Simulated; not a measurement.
# LaZnSbO: further runs on the relaxed cell, part 2 of 4

Aim: for LaZnSbO, relax it again with other functionals.

DFT PBE, scalar-relativistic, plane waves, PAW. Earlier steps stand in the parts before. Steps at another level of theory say so in their titles or inputs.

### Step 3. The cell under PBE+D3(BJ)

input.yaml reads:

```yaml
crystal:
  lattice:
    - [4.2471408166, 0.0, 0.0]
    - [0.0, 4.2471408166, 0.0]
    - [0.0, 0.0, 9.6509537995]
  atoms:
    - { symbol: La, position: [0.0, 0.5, 0.8804096972] }
    - { symbol: La, position: [0.5, 0.0, 0.1195903028] }
    - { symbol: Zn, position: [0.0, 0.0, 0.5] }
    - { symbol: Zn, position: [0.5, 0.5, 0.5] }
    - { symbol: Sb, position: [0.5, 0.0, 0.6796498826] }
    - { symbol: Sb, position: [0.0, 0.5, 0.3203501174] }
    - { symbol: O, position: [0.5, 0.5, 0.0] }
    - { symbol: O, position: [0.0, 0.0, 0.0] }
basis:
  ecutwfc: 420
kpoints:
  mp_grid: { grid: [8, 8, 4] }
hamiltonian:
  xc: pbe
  dispersion: d3bj
scf:
  occupations: { method: gaussian, width: 0.1 }
output:
  forces: true
  stress: true
  eigenvalues: true
relax:
  adjacent_minimum: "off"
  f_tol: 0.005
  max_steps: 50
  cell: { stress_tol: 0.05 }
```

Launch:

```bash
$ dft run input.yaml --threads 4 --pin off --max-ram 10240MiB --backend cpu --events-out ev --progress --plain --runs-dir out
```

The program printed:

```text
Warning: RAYON_NUM_THREADS=4 ignored (pool sized by the plan → 4); use --threads N
[... 6 set-up lines as earlier in the session ...]
Functional definition: PBE
  parameter kappa = 0.804
  parameter beta = 0.06672455060314922
  exchange = pbe_x(kappa = kappa, mu = beta*pi^2/3)
  correlation = pbe_c(beta = beta)
Crystal: 8 atoms, lattice volume = 174.086 Å³
Basis set: ecut = 420 eV, 3385 PW (Γ), exchange–correlation on 60×60×144 points (8 copies of the dense FFT grid, shifted against one another)
Bands: 53, of which v1, the nominal top of the filled ones, is band 44 counted from 1 (43 counted from 0)
[... 2 set-up lines as earlier in the session ...]
k-points: 45 of 256
[... 11 set-up lines as earlier in the session ...]
Functional: x = pbe(κ = 0.804, μ = 0.2195149727645171), c = pbe(β = 0.06672455060314922)
SCF iter   1: F=—  HF=-33253.922225 eV  |F-HF|=—  |Δ(HF+E_count)|=         —  Δρ=2.42e-3  dr2=9.77e-3  ethr=1.77e-3  ⟨swp⟩=8.1  Hψ=10704  notcnv=0
preconditioner: auto → Kerker (q_TF=auto, 2.435 Å⁻¹)  [metal: Δε(μ)=0.062 eV  Ē_g=10.265 eV  σ=0.100 eV  W_gap=0.32  n_scr=38 (ndim 8)  ℏωp=22.5 eV  f_vac=0.002  D(μ)=0.52/eV (n_scr^D=2)]
SCF iter   2: F=—  HF=-33253.922667 eV  |F-HF|=—  |Δ(HF+E_count)|=   4.43e-4  Δρ=1.44e-3  dr2=2.86e-3  ethr=1.11e-5  ⟨swp⟩=2.2  Hψ=4733  notcnv=0  defer=2
SCF iter   3: F=—  HF=-33253.924054 eV  |F-HF|=—  |Δ(HF+E_count)|=   1.39e-3  Δρ=5.80e-4  dr2=8.07e-4  ethr=3.25e-6  ⟨swp⟩=2.0  Hψ=4075  notcnv=0  defer=2
SCF iter   4: F=—  HF=-33253.924023 eV  |F-HF|=—  |Δ(HF+E_count)|=   3.09e-5  Δρ=2.42e-4  dr2=2.11e-4  ethr=9.17e-7  ⟨swp⟩=2.1  Hψ=3406  notcnv=0  defer=2
SCF iter   5: F=—  HF=-33253.924008 eV  |F-HF|=—  |Δ(HF+E_count)|=   1.52e-5  Δρ=1.62e-4  dr2=8.37e-5  ethr=2.40e-7  ⟨swp⟩=2.0  Hψ=3844  notcnv=0  defer=2
SCF iter   6: F=—  HF=-33253.923952 eV  |F-HF|=—  |Δ(HF+E_count)|=   5.56e-5  Δρ=6.86e-5  dr2=2.30e-5  ethr=9.51e-8  ⟨swp⟩=2.0  Hψ=3341  notcnv=0  defer=2
SCF iter   7: F=—  HF=-33253.923950 eV  |F-HF|=—  |Δ(HF+E_count)|=   1.65e-6  Δρ=5.46e-5  dr2=8.35e-6  ethr=2.62e-8  ⟨swp⟩=2.0  Hψ=3472  notcnv=0  defer=2
SCF iter   8: F=—  HF=-33253.923949 eV  |F-HF|=—  |Δ(HF+E_count)|=   1.77e-6  Δρ=1.43e-5  dr2=2.81e-6  ethr=9.49e-9  ⟨swp⟩=2.0  Hψ=3371  notcnv=0  defer=2
SCF iter   9: F=—  HF=-33253.923948 eV  |F-HF|=—  |Δ(HF+E_count)|=   4.99e-7  Δρ=6.73e-6  dr2=2.30e-7  ethr=3.20e-9  ⟨swp⟩=2.0  Hψ=3322  notcnv=0  defer=2
SCF iter  10: F=-33253.923948 eV  HF=-33253.923948 eV  |F-HF|=4.07e-9  |Δ(HF+E_count)|=   2.22e-8  Δρ=2.03e-6  dr2=1.80e-8  ethr=1.14e-10  ⟨swp⟩=13.5  Hψ=12113  notcnv=0
SCF 1 converged in 10 iterations: F = -33253.923948 eV  dr2 = 1.80e-8
relax step   1: F+E_penalty+E_count = -33253.92394817 eV  Δ(F+E_penalty+E_count) = +0.000e0 eV  max|allowed force component| = 3.085e-2 eV/Å  Δτ_max = 0.0000 Å  P = -2.637 GPa  Ω = 174.086 Å³  (10 SCF iters, dr2 threshold 1.00e-7 eV, accepted)
Crystal: 8 atoms, lattice volume = 155.607 Å³
Basis set: ecut = 420 eV, 3063 PW (Γ), exchange–correlation on 60×60×144 points (8 copies of the dense FFT grid, shifted against one another)
Initial density: handed on by an earlier stage of this run
Initial wavefunctions: those handed on with the density
iter 1 solved again at ethr=3.87e-4 eV; its pass at ethr=3.10e-3 eV (dr2=3.40e-1 eV) is discarded
SCF iter   1: F=—  HF=-33253.871930 eV  |F-HF|=—  |Δ(HF+E_count)|=         —  Δρ=1.15e-2  dr2=3.46e-1  ethr=3.87e-4  ⟨swp⟩=1.1  Hψ=15069  notcnv=0
preconditioner: auto → Kerker (q_TF=auto, 2.481 Å⁻¹)  [metal: Δε(μ)=0.038 eV  Ē_g=10.474 eV  σ=0.100 eV  W_gap=0.21  n_scr=38 (ndim 8)  ℏωp=23.8 eV  f_vac=0.000  D(μ)=0.38/eV (n_scr^D=0)]
SCF iter   2: F=—  HF=-33253.812744 eV  |F-HF|=—  |Δ(HF+E_count)|=   5.92e-2  Δρ=6.02e-3  dr2=9.74e-2  ethr=3.87e-4  ⟨swp⟩=3.4  Hψ=3584  notcnv=0
SCF iter   3: F=—  HF=-33253.790613 eV  |F-HF|=—  |Δ(HF+E_count)|=   2.21e-2  Δρ=3.37e-3  dr2=4.06e-2  ethr=1.11e-4  ⟨swp⟩=3.2  Hψ=4331  notcnv=0
SCF iter   4: F=—  HF=-33253.780366 eV  |F-HF|=—  |Δ(HF+E_count)|=   1.02e-2  Δρ=1.50e-3  dr2=6.24e-3  ethr=4.61e-5  ⟨swp⟩=2.1  Hψ=4043  notcnv=0  defer=13
SCF iter   5: F=—  HF=-33253.779796 eV  |F-HF|=—  |Δ(HF+E_count)|=   5.70e-4  Δρ=7.57e-4  dr2=2.75e-3  ethr=7.09e-6  ⟨swp⟩=2.1  Hψ=3621  notcnv=0  defer=27
SCF iter   6: F=—  HF=-33253.779438 eV  |F-HF|=—  |Δ(HF+E_count)|=   3.58e-4  Δρ=2.58e-4  dr2=8.91e-4  ethr=3.13e-6  ⟨swp⟩=2.0  Hψ=3465  notcnv=0  defer=27
SCF iter   7: F=—  HF=-33253.779346 eV  |F-HF|=—  |Δ(HF+E_count)|=   9.17e-5  Δρ=1.18e-4  dr2=1.70e-4  ethr=1.01e-6  ⟨swp⟩=2.0  Hψ=3273  notcnv=0  defer=27
SCF iter   8: F=—  HF=-33253.779301 eV  |F-HF|=—  |Δ(HF+E_count)|=   4.56e-5  Δρ=5.21e-5  dr2=1.14e-5  ethr=1.93e-7  ⟨swp⟩=2.1  Hψ=3235  notcnv=0  defer=28
SCF iter   9: F=—  HF=-33253.779300 eV  |F-HF|=—  |Δ(HF+E_count)|=   3.86e-7  Δρ=2.77e-5  dr2=1.88e-6  ethr=1.29e-8  ⟨swp⟩=2.2  Hψ=3597  notcnv=0  defer=30
SCF iter  10: F=-33253.779300 eV  HF=-33253.779300 eV  |F-HF|=3.57e-8  |Δ(HF+E_count)|=   6.91e-8  Δρ=6.84e-6  dr2=9.01e-8  ethr=9.09e-10  ⟨swp⟩=15.4  Hψ=14067  notcnv=0
the search or the solves at the SCF's close seem to have found levels that the self-consistency loop had missed (the run counts 2). By its estimate they hold under 1e-12 electrons; where the run keeps them, the occupations were computed again with them
SCF 2 converged in 10 iterations: F = -33253.779300 eV  dr2 = 9.01e-8
relax step   2: F+E_penalty+E_count = -33253.77930015 eV  Δ(F+E_penalty+E_count) = +1.446e-1 eV  max|allowed force component| = 6.548e-1 eV/Å  Δτ_max = 0.1223 Å  P = +3.949 GPa  Ω = 155.607 Å³  energy of the carried Pulay correction = +2.026e-2 eV  (10 SCF iters, dr2 threshold 8.00e-7 eV, rejected (line search))
Crystal: 8 atoms, lattice volume = 167.468 Å³
Basis set: ecut = 420 eV, 3243 PW (Γ), exchange–correlation on 60×60×144 points (8 copies of the dense FFT grid, shifted against one another)
iter 1 solved again at ethr=2.09e-4 eV; its pass at ethr=3.10e-3 eV (dr2=1.84e-1 eV) is discarded
SCF iter   1: F=—  HF=-33254.042853 eV  |F-HF|=—  |Δ(HF+E_count)|=         —  Δρ=7.86e-3  dr2=1.87e-1  ethr=2.09e-4  ⟨swp⟩=1.6  Hψ=13264  notcnv=0
preconditioner: auto → Kerker (q_TF=auto, 2.451 Å⁻¹)  [metal: Δε(μ)=0.038 eV  Ē_g=10.528 eV  σ=0.100 eV  W_gap=0.21  n_scr=38 (ndim 8)  ℏωp=23.0 eV  f_vac=0.004  D(μ)=0.56/eV (n_scr^D=2)]
SCF iter   2: F=—  HF=-33254.012471 eV  |F-HF|=—  |Δ(HF+E_count)|=   3.04e-2  Δρ=4.32e-3  dr2=6.06e-2  ethr=2.09e-4  ⟨swp⟩=3.1  Hψ=3464  notcnv=0  defer=3
SCF iter   3: F=—  HF=-33253.999336 eV  |F-HF|=—  |Δ(HF+E_count)|=   1.31e-2  Δρ=2.55e-3  dr2=2.49e-2  ethr=6.89e-5  ⟨swp⟩=2.6  Hψ=4202  notcnv=0  defer=1
SCF iter   4: F=—  HF=-33253.992956 eV  |F-HF|=—  |Δ(HF+E_count)|=   6.38e-3  Δρ=1.04e-3  dr2=3.30e-3  ethr=2.83e-5  ⟨swp⟩=2.0  Hψ=3781  notcnv=0  defer=1
SCF iter   5: F=—  HF=-33253.992852 eV  |F-HF|=—  |Δ(HF+E_count)|=   1.04e-4  Δρ=5.92e-4  dr2=1.53e-3  ethr=3.75e-6  ⟨swp⟩=2.0  Hψ=3913  notcnv=0  defer=5
SCF iter   6: F=—  HF=-33253.992657 eV  |F-HF|=—  |Δ(HF+E_count)|=   1.95e-4  Δρ=1.92e-4  dr2=5.23e-4  ethr=1.74e-6  ⟨swp⟩=2.0  Hψ=3355  notcnv=0  defer=5
SCF iter   7: F=—  HF=-33253.992618 eV  |F-HF|=—  |Δ(HF+E_count)|=   3.91e-5  Δρ=8.13e-5  dr2=1.00e-4  ethr=5.95e-7  ⟨swp⟩=2.1  Hψ=3685  notcnv=0  defer=5
SCF iter   8: F=—  HF=-33253.992552 eV  |F-HF|=—  |Δ(HF+E_count)|=   6.62e-5  Δρ=4.00e-5  dr2=7.52e-6  ethr=1.14e-7  ⟨swp⟩=2.0  Hψ=3039  notcnv=0  defer=5
SCF iter   9: F=—  HF=-33253.992552 eV  |F-HF|=—  |Δ(HF+E_count)|=   6.75e-8  Δρ=2.14e-5  dr2=1.18e-6  ethr=8.54e-9  ⟨swp⟩=2.4  Hψ=4063  notcnv=0  defer=8
SCF iter  10: F=—  HF=-33253.992552 eV  |F-HF|=—  |Δ(HF+E_count)|=   1.72e-7  Δρ=6.30e-6  dr2=8.24e-8  ethr=1.34e-9  ⟨swp⟩=2.0  Hψ=4122  notcnv=0  defer=8
SCF iter  11: F=—  HF=-33253.992552 eV  |F-HF|=—  |Δ(HF+E_count)|=   1.27e-8  Δρ=3.39e-6  dr2=1.89e-8  ethr=9.37e-11  ⟨swp⟩=2.0  Hψ=4101  notcnv=0  defer=8
SCF iter  12: F=—  HF=-33253.992552 eV  |F-HF|=—  |Δ(HF+E_count)|=   5.47e-9  Δρ=2.74e-6  dr2=9.90e-9  ethr=2.15e-11  ⟨swp⟩=2.0  Hψ=4001  notcnv=0  defer=8
SCF iter  13: F=—  HF=-33253.992552 eV  |F-HF|=—  |Δ(HF+E_count)|=  8.37e-10  Δρ=6.30e-7  dr2=7.86e-10  ethr=1.12e-11  ⟨swp⟩=2.0  Hψ=3610  notcnv=0  defer=9
SCF iter  14: F=—  HF=-33253.992552 eV  |F-HF|=—  |Δ(HF+E_count)|=  1.89e-10  Δρ=6.64e-7  dr2=5.59e-10  ethr=1.00e-12  ⟨swp⟩=2.0  Hψ=3913  notcnv=0  defer=9
SCF iter  15: F=-33253.992552 eV  HF=-33253.992552 eV  |F-HF|=1.46e-11  |Δ(HF+E_count)|=  1.46e-10  Δρ=1.57e-7  dr2=6.68e-11  ethr=1.00e-12  ⟨swp⟩=12.6  Hψ=12721  notcnv=0
the search or the solves at the SCF's close seem to have found levels that the self-consistency loop had missed (the run counts 1). By its estimate they hold under 1e-12 electrons; where the run keeps them, the occupations were computed again with them
SCF 3 converged in 15 iterations: F = -33253.992552 eV  dr2 = 6.68e-11
relax step   3: F+E_penalty+E_count = -33253.99255216 eV  Δ(F+E_penalty+E_count) = -6.860e-2 eV  max|allowed force component| = 1.042e-1 eV/Å  Δτ_max = 0.0379 Å  P = -0.380 GPa  Ω = 167.468 Å³  energy of the carried Pulay correction = +7.002e-3 eV  (15 SCF iters, accepted)
[... 12 lines left out ...]
relax step   4: F+E_penalty+E_count = -33253.99569510 eV  Δ(F+E_penalty+E_count) = -3.143e-3 eV  max|allowed force component| = 9.414e-2 eV/Å  Δτ_max = 0.0114 Å  P = -0.128 GPa  Ω = 166.624 Å³  energy of the carried Pulay correction = +7.915e-3 eV  (7 SCF iters, dr2 threshold 6.89e-7 eV, accepted)
[... 11 lines left out ...]
relax step   5: F+E_penalty+E_count = -33253.99673806 eV  Δ(F+E_penalty+E_count) = -1.043e-3 eV  max|allowed force component| = 2.535e-2 eV/Å  Δτ_max = 0.0062 Å  P = +0.068 GPa  Ω = 166.315 Å³  energy of the carried Pulay correction = +8.250e-3 eV  (7 SCF iters, dr2 threshold 5.54e-7 eV, accepted)
[... 12 lines left out ...]
relax step   6: F+E_penalty+E_count = -33253.99676674 eV  Δ(F+E_penalty+E_count) = -2.868e-5 eV  max|allowed force component| = 6.021e-3 eV/Å  Δτ_max = 0.0016 Å  P = +0.001 GPa  Ω = 166.497 Å³  energy of the carried Pulay correction = +8.053e-3 eV  (8 SCF iters, dr2 threshold 8.35e-8 eV, accepted)
[... 11 lines left out ...]
relax step   7: F+E_penalty+E_count = -33253.99678464 eV  Δ(F+E_penalty+E_count) = -1.790e-5 eV  max|allowed force component| = 6.206e-5 eV/Å  Δτ_max = 0.0006 Å  P = -0.001 GPa  Ω = 166.487 Å³  energy of the carried Pulay correction = +8.063e-3 eV  (7 SCF iters, dr2 threshold 2.27e-9 eV, accepted)
[... 14 lines left out ...]
relax step   8: F+E_penalty+E_count = -33253.99025612 eV  Δ(F+E_penalty+E_count) = +6.529e-3 eV  max|allowed force component| = 2.196e-4 eV/Å  Δτ_max = 0.0000 Å  P = -0.056 GPa  Ω = 166.487 Å³  stress off target by 6.76e-2 GPa  SCF on the basis re-selected at this cell (its energy is not comparable with the rows above)  (9 SCF iters)
[... 11 lines left out ...]
relax step   9: F+E_penalty+E_count = -33253.99045177 eV  Δ(F+E_penalty+E_count) = -1.957e-4 eV  max|allowed force component| = 1.147e-4 eV/Å  Δτ_max = 0.0007 Å  P = -0.002 GPa  Ω = 166.336 Å³  energy of the carried Pulay correction = +1.645e-4 eV  (6 SCF iters, dr2 threshold 1.14e-8 eV, accepted)
iter 1 solved again at ethr=1.81e-6 eV; its pass at ethr=3.10e-3 eV (dr2=1.59e-3 eV) is discarded
SCF iter   1: F=—  HF=-33253.990344 eV  |F-HF|=—  |Δ(HF+E_count)|=         —  Δρ=4.50e-6  dr2=1.34e-8  ethr=1.81e-6  ⟨swp⟩=3.6  Hψ=17601  notcnv=0
eigensolver tolerance schedule: the retry pair's looser diagonalisation over-reported the residual by 119110.86 of it (diagonalisation noise at an unbounded share of the residual, at the tolerance the schedule requests for it); recorded, not acted on — ethr = c·dr2/N_el stays at c = 1.0e-1
preconditioner: auto → Kerker (q_TF=auto, 2.454 Å⁻¹)  [metal: Δε(μ)=0.056 eV  Ē_g=10.437 eV  σ=0.100 eV  W_gap=0.30  n_scr=38 (ndim 8)  ℏωp=23.0 eV  f_vac=0.002  D(μ)=0.53/eV (n_scr^D=2)]
SCF iter   2: F=—  HF=-33253.990295 eV  |F-HF|=—  |Δ(HF+E_count)|=   4.90e-5  Δρ=2.65e-6  dr2=1.17e-8  ethr=1.52e-11  ⟨swp⟩=4.1  Hψ=7842  notcnv=0
SCF iter   3: F=—  HF=-33253.990295 eV  |F-HF|=—  |Δ(HF+E_count)|=   1.16e-9  Δρ=1.26e-6  dr2=6.28e-9  ethr=1.33e-11  ⟨swp⟩=2.3  Hψ=4187  notcnv=0
SCF iter   4: F=—  HF=-33253.990295 eV  |F-HF|=—  |Δ(HF+E_count)|=  4.44e-10  Δρ=8.59e-7  dr2=2.84e-9  ethr=7.14e-12  ⟨swp⟩=2.0  Hψ=3355  notcnv=0
SCF iter   5: F=—  HF=-33253.990295 eV  |F-HF|=—  |Δ(HF+E_count)|=  5.17e-10  Δρ=3.98e-7  dr2=1.21e-9  ethr=3.23e-12  ⟨swp⟩=2.0  Hψ=3146  notcnv=0
SCF iter   6: F=—  HF=-33253.990295 eV  |F-HF|=—  |Δ(HF+E_count)|=  1.53e-10  Δρ=1.37e-7  dr2=1.59e-10  ethr=1.37e-12  ⟨swp⟩=2.7  Hψ=3468  notcnv=0
SCF iter   7: F=-33253.990295 eV  HF=-33253.990295 eV  |F-HF|=7.28e-12  |Δ(HF+E_count)|=  3.64e-11  Δρ=8.68e-8  dr2=1.37e-11  ethr=1.00e-12  ⟨swp⟩=7.2  Hψ=8723  notcnv=0
SCF 10 converged in 7 iterations: F = -33253.990295 eV  dr2 = 1.37e-11
relax step  10: F+E_penalty+E_count = -33253.99029453 eV  Δ(F+E_penalty+E_count) = +1.572e-4 eV  max|allowed force component| = 8.693e-5 eV/Å  Δτ_max = 0.0000 Å  P = -0.002 GPa  Ω = 166.336 Å³  stress off target by 3.74e-3 GPa  SCF on the basis re-selected at this cell (its energy is not comparable with the rows above)  (7 SCF iters)
basis re-selected at this cell: Δ(F+E_penalty+E_count) = +1.572e-4 eV, ΔP = -0.001 GPa vs the last step (what re-selecting the basis moved, of the pressure what is left beyond the Pulay correction that the steps carried, after the strain that the cell walked since its last selection, with what the two solves' SCF thresholds leave and, on support functions, any second-order correction that the steps lacked; it is no measure of the basis error at this ecutwfc). This SCF's stress stands 3.74e-3 GPa from its target on what of the cell is left free (relax.cell.stress_tol is 5.00e-2 GPa) and its largest allowed force component is 8.69e-5 eV/Å (relax.f_tol is 5.00e-3 eV/Å): within both
SCF converged after 7 iterations
Free energy (F): -33253.990295 eV
Harris-Foulkes:  -33253.990295 eV  (|F-HF|=7.28e-12)
Internal energy: -33253.987666 eV  (E = F + TS)
E sigma→0 (E₀):  -33253.988980 eV
Entropy (-TS):   -0.002628 eV (-0.329 meV/atom)
Fermi energy:    11.412468 eV
--- Per-component energies (eV) ---
  E_band       = -242.010067
  E_kinetic    = 1416.246263
  E_local      = -8246.267419  (includes V_loc(G=0)·N_el)
  E_nonlocal   = 2241.131883
  E_hartree    = 3558.447797
  E_xc         = -981.351633
  E_vxc        = -785.112766  (∫ρ·V_xc dr)
  E_paw        = -23957.727828  (= ΣΔE_a)
  E_vpaw       = -1984.907690  (= ΣTr[D̂ρ^β])
  E_aug_tail   = 0.004126  (compensation charges beyond the density's cutoff)
  E_ewald      = -7281.555534
  E_disp       = -2.915320  (pairwise vdW)
  E_smearing   = -0.002628  (= −TS)
  E_closure    = 0.000000  (closes the sum)
  Σ components = -33253.990295   (vs F -33253.990295, Δ=0.00e0)
--- Forces (eV/Å), atoms counted from 1 ---
  atom   1  La     0.00000000     0.00000000    -0.00006293
  atom   2  La     0.00000000     0.00000000     0.00006293
  atom   3  Zn     0.00000000     0.00000000     0.00000000
  atom   4  Zn     0.00000000     0.00000000     0.00000000
  atom   5  Sb     0.00000000     0.00000000     0.00008693
  atom   6  Sb     0.00000000     0.00000000    -0.00008693
  atom   7  O      0.00000000     0.00000000     0.00000000
  atom   8  O      0.00000000     0.00000000     0.00000000
  max |Σ_I F_I| component: 0.00e0 eV/Å
--- Stress (GPa, compression-positive) ---
       -0.001847       0.000000       0.000000
        0.000000      -0.001847       0.000000
        0.000000       0.000000      -0.003745
  P = ⅓ Tr σ = -0.0025 GPa (-0.025 kbar)
--- Band table (eV; the first three rows and the last of 45) ---
  k-point 0: bands = ["-21.2219", "-21.0190", "-17.1964", "-17.1964", "-17.1946", "-17.1946", "-17.1822", "-17.1822", "-17.1822", "-17.1810", "-17.1724", "-17.1716", "-8.0722", "-6.9940", "-5.1338", "-5.1338", "-4.7670", "-4.6398", "-4.6398", "-3.6572", "0.3513", "1.5461", "3.4664", "3.5689", "3.6065", "3.6065", "3.6726", "3.9053", "3.9053", "3.9560", "4.0301", "4.2154", "6.2459", "6.6092", "6.7093", "6.8404", "6.8404", "7.8183", "7.8183", "9.3443", "9.3443", "10.6807", "11.3093", "11.3960", "11.3960", "12.6497", "13.0254", "13.3754", "13.3999", "13.5668", "13.6678", "13.6678", "13.7447"]
  k-point 1: bands = ["-21.2219", "-21.0190", "-17.1964", "-17.1964", "-17.1946", "-17.1946", "-17.1822", "-17.1822", "-17.1821", "-17.1810", "-17.1724", "-17.1716", "-8.0721", "-6.9940", "-5.1338", "-5.1338", "-4.7700", "-4.6398", "-4.6398", "-3.6526", "0.3449", "1.5588", "3.4664", "3.5643", "3.6064", "3.6064", "3.6844", "3.9052", "3.9052", "3.9557", "4.0301", "4.2154", "5.8048", "6.6097", "6.8476", "6.8476", "7.3733", "7.7938", "7.7938", "9.3958", "9.3958", "10.2413", "11.3212", "11.3212", "11.3732", "12.6774", "12.7492", "13.3999", "13.5147", "13.6680", "13.7032", "13.7032", "13.7641"]
  k-point 2: bands = ["-21.2219", "-21.0191", "-17.1964", "-17.1964", "-17.1946", "-17.1946", "-17.1822", "-17.1822", "-17.1821", "-17.1810", "-17.1724", "-17.1716", "-8.0719", "-6.9940", "-5.1338", "-5.1338", "-4.7730", "-4.6398", "-4.6398", "-3.6479", "0.3386", "1.5714", "3.4664", "3.5602", "3.6062", "3.6062", "3.6963", "3.9052", "3.9052", "3.9554", "4.0301", "4.2154", "5.5801", "6.6099", "6.8549", "6.8549", "7.7699", "7.7699", "7.9274", "9.4490", "9.4490", "9.7286", "11.2462", "11.2462", "11.4516", "12.5358", "12.7279", "13.3999", "13.5822", "13.6909", "13.7228", "13.7228", "13.7639"]
  k-point 44: bands = ["-21.0522", "-21.0522", "-17.1991", "-17.1991", "-17.1958", "-17.1958", "-17.1785", "-17.1785", "-17.1746", "-17.1746", "-17.1711", "-17.1711", "-8.5667", "-8.5667", "-5.0439", "-5.0439", "-4.8868", "-4.8868", "-2.9785", "-2.9785", "1.8644", "1.8644", "3.5149", "3.5149", "3.8277", "3.8277", "3.8537", "3.8537", "3.9557", "3.9557", "4.1325", "4.1325", "6.3653", "6.3653", "6.5015", "6.5015", "7.5713", "7.5713", "8.0962", "8.0962", "8.1464", "8.1464", "8.7191", "8.7191", "12.3766", "12.3766", "12.8887", "12.8887", "13.5400", "13.5400", "13.7115", "13.7115", "13.7266"]
--- Relaxed structure (8 steps of the walk, 7 accepted, 2 SCFs on fresh bases) ---
  F+E_penalty+E_count = -33253.99029453 eV   max|allowed force component| = 8.693e-5 eV/Å   (the final SCF, on the basis selected at the relaxed cell)
  cell:  # Å, volume = 166.3358 Å³
    - [4.202971351426852, -6.1572709671201705e-34, 0.0]
    - [-6.1572709671201705e-34, 4.202971351426852, 0.0]
    - [0.0, 0.0, 9.416141709333832]
  atoms:
    - { symbol: La, position: [-1.5565719420428555e-35, 0.5, 0.8768231340736563] }
    - { symbol: La, position: [0.5, -8.192483905488769e-37, 0.12317686592634378] }
    - { symbol: Zn, position: [9.233150779969719e-36, 2.0149082037823606e-36, 0.5] }
    - { symbol: Zn, position: [0.5, 0.5, 0.5] }
    - { symbol: Sb, position: [0.5, 3.6091212880936825e-36, 0.6821246133724919] }
    - { symbol: Sb, position: [1.4901463968632183e-35, 0.5, 0.3178753866275083] }
    - { symbol: O, position: [0.5, 0.5, -8.987316238456558e-20] }
    - { symbol: O, position: [-1.2023023677514526e-35, -2.9448658362972964e-36, -8.987316238456558e-20] }
```

Run time: 4.3 min. Hardware: 4 threads of AMD EPYC (Zen 3), shared host; peak memory 0.85 GiB.

Relaxation path:

```csv
step,E - E(step 1) (eV/cell),largest force component (eV/Å),pressure (GPa),volume (Å³)
1,0.0000,0.0308,-2.64,174.09
2,0.1446,0.6548,3.95,155.61
3,-0.0686,0.1042,-0.38,167.47
4,-0.0717,0.0941,-0.13,166.62
5,-0.0728,0.0253,0.07,166.31
6,-0.0728,0.0060,0.00,166.50
7,-0.0728,0.0001,0.00,166.49
8,-0.0663,0.0002,-0.06,166.49
9,-0.0665,0.0001,0.00,166.34
10,-0.0663,0.0001,0.00,166.34
```

Step 1 is the start. Steps 8, 10 each repeat the geometry before them on a plane-wave basis chosen anew, so the energy can jump there without any move. Step 2 was tried and not accepted.

|  | before | after | change |
| --- | --- | --- | --- |
| a (Å) | 4.247 | 4.203 | -1.0 % |
| b (Å) | 4.247 | 4.203 | -1.0 % |
| c (Å) | 9.651 | 9.416 | -2.4 % |
| volume (Å³/atom) | 21.76 | 20.79 | -4.5 % |
| shortest distance (Å) | 2.417 | 2.400 | -0.7 % |
| space group (0.01 Å) | P4/nmm | P4/nmm | same |

The run keeps the 16 symmetry operations of the start, so it could not have lowered the symmetry.

[end of part 2 of 4]
